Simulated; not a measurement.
# ZrO2: further runs on the relaxed cell, part 3 of 4

This session takes ZrO2 and sets out to see whether it has a gap, which orbitals make up the states near it and how charge is shared, get the carriers' masses, compare with the cell as listed and compute the optical spectrum.

DFT PBE, scalar-relativistic, plane waves, PAW. The steps go on from the part before.

## Step 9: Changing settings: basis.precision f64, occupations.method methfessel_paxton, occupations.width 0.01, eigensolver.kind davidson

input.yaml reads:

```yaml
crystal:
  lattice:
    - [5.26, 0.0, 0.0]
    - [0.0, 5.068, 0.0]
    - [0.0, 0.0, 5.077]
  atoms:
    - { symbol: Zr, position: [0.9690407619, 0.732919479, 0.7534428633] }
    - { symbol: Zr, position: [0.0309592381, 0.267080521, 0.2534428633] }
    - { symbol: Zr, position: [0.4690407619, 0.267080521, 0.7534428633] }
    - { symbol: Zr, position: [0.5309592381, 0.732919479, 0.2534428633] }
    - { symbol: O, position: [0.6314547164, 0.9287483974, 0.8896112327] }
    - { symbol: O, position: [0.3685452836, 0.0712516026, 0.3896112327] }
    - { symbol: O, position: [0.1314547164, 0.0712516026, 0.8896112327] }
    - { symbol: O, position: [0.8685452836, 0.9287483974, 0.3896112327] }
    - { symbol: O, position: [0.7672699529, 0.4609699499, 0.0009459041] }
    - { symbol: O, position: [0.2327300471, 0.5390300501, 0.5009459041] }
    - { symbol: O, position: [0.2672699529, 0.5390300501, 0.0009459041] }
    - { symbol: O, position: [0.7327300471, 0.4609699499, 0.5009459041] }
basis:
  ecutwfc: 420
  precision: f64
kpoints:
  mp_grid: { grid: [4, 6, 6] }
hamiltonian:
  xc: pbe
scf:
  occupations: { method: methfessel_paxton, width: 0.01 }
  eigensolver: { kind: davidson }
output:
  forces: true
  eigenvalues: true
  stress: true
```

On the command line:

```
$ dft run input.yaml --threads 2 --pin off --max-ram 5120MiB --backend cpu --events-out ev --progress --plain --runs-dir out
```

Standard output:

```text
Warning: RAYON_NUM_THREADS=2 ignored (pool sized by the plan → 2); use --threads N
Engine: dft, x86_64-unknown-linux-gnu
Pseudopotentials: kind: paw
Pseudopotential: Zr, paw, valence charge 12, recommended cutoff 420 eV (normal), Zr.paw
Pseudopotential: O, paw, valence charge 6, recommended cutoff 420 eV (normal), O.paw
Functional definition: PBE
  parameter kappa = 0.804
  parameter beta = 0.06672455060314922
  exchange = pbe_x(kappa = kappa, mu = beta*pi^2/3)
  correlation = pbe_c(beta = beta)
Crystal: 12 atoms, lattice volume = 135.341 Å³
Basis set: ecut = 420 eV, 2629 PW (Γ), exchange–correlation on 72×72×72 points (8 copies of the dense FFT grid, shifted against one another)
Bands: 60, of which v1, the nominal top of the filled ones, is band 48 counted from 1 (47 counted from 0)
Symmetry: 4 space group operations
Space group: Pca21 (ITA 29), of the structure as read, at distance tolerance 5.1e-5 Å
k-points: 48 of 144 (time reversal used)
Non-local potential: Zr, projectors of the file, l = 0: 3, l = 1: 2, l = 2: 2, l = 3: 2
Non-local potential: O, projectors of the file, l = 0: 2, l = 1: 2, l = 2: 1
PAW form: soft (Blöchl's): semilocal exchange-correlation on the pseudo side does not see the compensation charge
PAW one-centre angular grid: Zr, 590 points (default); XC on 64 Gauss nodes
PAW one-centre angular grid: O, 110 points (default); XC on 64 Gauss nodes
Initial density: superposition of atomic densities (neutral atoms: chi_scale 0, normalization atom), corrected by the library's trained network
Initial wavefunctions: pseudopotential atomic-orbital guess
Functional: x = pbe(κ = 0.804, μ = 0.2195149727645171), c = pbe(β = 0.06672455060314922)
SCF iter   1: F=—  HF=-21295.780835 eV  |F-HF|=—  |Δ(HF+E_count)|=         —  Δρ=4.33e-3  dr2=2.11e-2  ethr=1.77e-3  ⟨swp⟩=5.1  Hψ=12728  notcnv=0
preconditioner: auto → Resta (q_TF=auto, 2.577 Å⁻¹)  ε∞=4.2  [insulator: Δε(μ)=3.953 eV  Ē_g=16.700 eV  σ=0.010 eV  W_gap=1.00  n_scr=32 (ndim 8)  ℏωp=29.9 eV  f_vac=0.001  D(μ)=0.00/eV (n_scr^D=0)  ε∞_Penn≈4.2]
SCF iter   2: F=—  HF=-21295.780404 eV  |F-HF|=—  |Δ(HF+E_count)|=   4.30e-4  S|Δr|=    0.00e0  Δρ=2.24e-3  dr2=2.48e-3  ethr=2.20e-5  ⟨swp⟩=5.0  Hψ=8733  notcnv=0  defer=20
SCF iter   3: F=—  HF=-21295.780698 eV  |F-HF|=—  |Δ(HF+E_count)|=   2.94e-4  S|Δr|=    0.00e0  Δρ=1.09e-3  dr2=7.05e-4  ethr=2.59e-6  ⟨swp⟩=3.0  Hψ=5903  notcnv=0
automatic band count: iteration 3 solves 54 bands in place of 60: the levels show a gap, and the empty bands left out lie too high to hold charge; the band table lists the bands solved (type scf.n_extra_bands for more)
SCF iter   4: F=—  HF=-21295.781007 eV  |F-HF|=—  |Δ(HF+E_count)|=   3.09e-4  S|Δr|=    0.00e0  Δρ=4.16e-4  dr2=1.80e-4  ethr=7.35e-7  ⟨swp⟩=3.0  Hψ=5368  notcnv=0
SCF iter   5: F=—  HF=-21295.781029 eV  |F-HF|=—  |Δ(HF+E_count)|=   2.16e-5  S|Δr|=    0.00e0  Δρ=1.01e-4  dr2=2.31e-5  ethr=1.87e-7  ⟨swp⟩=3.0  Hψ=5764  notcnv=0
SCF iter   6: F=—  HF=-21295.781063 eV  |F-HF|=—  |Δ(HF+E_count)|=   3.46e-5  S|Δr|=    0.00e0  Δρ=5.30e-5  dr2=3.43e-6  ethr=2.41e-8  ⟨swp⟩=4.0  Hψ=6827  notcnv=0
iter 7 solved again at ethr=1.42e-10 eV; its pass at ethr=3.57e-9 eV (dr2=1.37e-7 eV) is discarded
SCF iter   7: F=—  HF=-21295.781063 eV  |F-HF|=—  |Δ(HF+E_count)|=   4.89e-7  S|Δr|=    0.00e0  Δρ=1.12e-5  dr2=1.25e-7  ethr=1.42e-10  ⟨swp⟩=3.9  Hψ=12189  notcnv=0
SCF iter   8: F=-21295.781063 eV  HF=-21295.781063 eV  |F-HF|=1.06e-9  |Δ(HF+E_count)|=   2.22e-9  S|Δr|=    0.00e0  Δρ=1.82e-6  dr2=3.30e-9  ethr=1.30e-10  ⟨swp⟩=3.8  Hψ=6128  notcnv=0
SCF 1 converged in 8 iterations: F = -21295.781063 eV  dr2 = 3.30e-9
  Residual-converged pass: ⟨swp⟩=3.0  Hψ=5719  notcnv=0  max |occ|·‖R‖ = 6.5e-6 eV (tolerance 6.7e-6 eV)  dr2=3.41e-9  dr2_onsite=1.17e-10  max |Δocc| = 0.0e0
SCF converged after 8 iterations
Stability not checked: this state was not tested for a lower state beside it, because cold or Methfessel-Paxton smearing, or corrected tetrahedra, fill the levels in a way that the test cannot read (fill_not_monotonic; see scf.lower_state_search)
Free energy (F): -21295.781063 eV
Harris-Foulkes:  -21295.781063 eV  (|F-HF|=1.06e-9)
Internal energy: -21295.781063 eV  (E = F + TS)
E sigma→0 (E₀):  -21295.781063 eV
Fermi energy:    13.203849 eV
Step filling:    the computed levels leave a gap of 3.9055 eV = 390.6 smearing widths at the electron count; against every level under it full and every level over it empty, smearing changes F+E_penalty+E_count by +0.00e0 meV and its σ→0 estimate by +0.00e0 meV
--- Per-component energies (eV) ---
  E_band       = -295.648098
  E_kinetic    = 2752.670849
  E_local      = -4720.655132  (includes V_loc(G=0)·N_el)
  E_nonlocal   = 685.930115
  E_hartree    = 1559.191554
  E_xc         = -1247.901493
  E_vxc        = -1531.329420  (∫ρ·V_xc dr)
  E_paw        = -13076.097163  (= ΣΔE_a)
  E_vpaw       = -600.668086  (= ΣTr[D̂ρ^β])
  E_aug_tail   = 0.019898  (compensation charges beyond the density's cutoff)
  E_ewald      = -7248.939691
  E_smearing   = -0.000000  (= −TS)
  E_closure    = 0.000000  (closes the sum)
  Σ components = -21295.781063   (vs F -21295.781063, Δ=0.00e0)
--- Forces (eV/Å), atoms counted from 1 ---
  atom   1  Zr    -0.00016479     0.00042137    -0.00029710
  atom   2  Zr     0.00016479    -0.00042137    -0.00029710
  atom   3  Zr    -0.00016479    -0.00042137    -0.00029710
  atom   4  Zr     0.00016479     0.00042137    -0.00029710
  atom   5  O     -0.00011611     0.00058696    -0.00009878
  atom   6  O      0.00011611    -0.00058696    -0.00009878
  atom   7  O     -0.00011611    -0.00058696    -0.00009878
  atom   8  O      0.00011611     0.00058696    -0.00009878
  atom   9  O     -0.00028146     0.00040739     0.00039924
  atom  10  O      0.00028146    -0.00040739     0.00039924
  atom  11  O     -0.00028146    -0.00040739     0.00039924
  atom  12  O      0.00028146     0.00040739     0.00039924
  max |Σ_I F_I| component: 1.34e-5 eV/Å
--- Stress (GPa, compression-positive) ---
        5.957292       0.000000       0.000000
        0.000000       5.061004       0.000000
        0.000000       0.000000       5.611690
  P = ⅓ Tr σ = 5.5433 GPa (55.433 kbar)
--- Band table (eV; the first three rows and the last of 48) ---
  k-point 0: bands = ["-36.3253", "-36.2631", "-36.2623", "-36.2584", "-14.9363", "-14.9317", "-14.9146", "-14.5060", "-14.4199", "-14.4010", "-14.3977", "-14.3634", "-14.3425", "-14.2195", "-14.1971", "-14.1868", "-6.4817", "-5.3961", "-5.2201", "-5.1968", "-4.4898", "-4.4805", "-4.3925", "-4.2058", "6.0738", "6.2075", "6.2943", "6.6806", "6.8917", "6.9181", "8.2661", "8.3072", "8.3362", "8.4730", "8.8337", "8.9496", "9.1869", "9.3235", "9.3824", "9.7422", "9.7757", "10.0765", "10.2358", "10.3294", "10.4973", "10.9927", "11.1443", "11.2511", "15.6887", "15.7031", "15.8908", "16.2084", "16.2710", "16.5826"]
  k-point 1: bands = ["-36.3209", "-36.2631", "-36.2629", "-36.2623", "-14.9050", "-14.8938", "-14.8923", "-14.5393", "-14.4313", "-14.4136", "-14.4112", "-14.3621", "-14.3225", "-14.2328", "-14.2308", "-14.2082", "-6.3594", "-5.3768", "-5.2241", "-5.1754", "-4.5689", "-4.4836", "-4.4002", "-4.2567", "6.1973", "6.2133", "6.4076", "6.7460", "6.9502", "7.1886", "8.0775", "8.1677", "8.3223", "8.3980", "8.6652", "9.0019", "9.1548", "9.2120", "9.2369", "9.8116", "9.8887", "10.0578", "10.2525", "10.3233", "10.3673", "10.9486", "11.1010", "11.1781", "15.5170", "15.7084", "15.9020", "16.1907", "16.3400", "16.6407"]
  k-point 2: bands = ["-36.3086", "-36.2751", "-36.2629", "-36.2624", "-14.8291", "-14.8208", "-14.7930", "-14.6297", "-14.5167", "-14.4172", "-14.3989", "-14.3981", "-14.3062", "-14.2898", "-14.2598", "-14.2359", "-6.0308", "-5.3289", "-5.2467", "-5.2404", "-4.6792", "-4.4676", "-4.4203", "-4.3950", "6.2388", "6.4807", "6.9125", "6.9180", "7.1873", "7.6048", "7.6976", "7.7130", "7.9840", "8.4641", "8.5771", "8.8004", "9.0260", "9.2624", "9.2635", "9.4267", "9.5081", "9.9128", "10.2743", "10.4229", "10.6741", "10.9304", "11.0181", "11.0513", "15.2996", "15.6374", "15.7507", "16.0168", "16.5658", "16.7198"]
  k-point 47: bands = ["-36.2771", "-36.2771", "-36.2771", "-36.2771", "-14.9098", "-14.9098", "-14.9098", "-14.9098", "-14.3025", "-14.3025", "-14.3025", "-14.3025", "-14.2539", "-14.2539", "-14.2539", "-14.2539", "-5.5968", "-5.5968", "-5.5968", "-5.5968", "-4.3567", "-4.3567", "-4.3567", "-4.3567", "7.1664", "7.1664", "7.1664", "7.1664", "7.4284", "7.4284", "7.4284", "7.4284", "8.5334", "8.5334", "8.5334", "8.5334", "9.2326", "9.2326", "9.2326", "9.2326", "9.8320", "9.8320", "9.8320", "9.8320", "10.4345", "10.4345", "10.4345", "10.4345", "15.3909", "15.3909", "15.3909", "15.3909", "16.3923", "16.3923"]
```

Run time: 36 s. Hardware: 2 threads of Intel Xeon Platinum 8259CL at 2.50GHz (Skylake/Cascade Lake), shared host; peak memory 0.57 GiB.

```tsv
run	ending	energy change	pressure (GPa)	gap (eV)	force (eV/Å)	cycles	time
step 8	converged	0	5.5	3.91	0.00	-	2.2 min
variant	converged	0.0 meV/atom (σ→0)	5.5	3.91	0.00	8	36 s
```

The changed input (arithmetic precision, smearing and solver) leaves the energy the same to the digits printed.

(Part 3 of 4 ends here.)
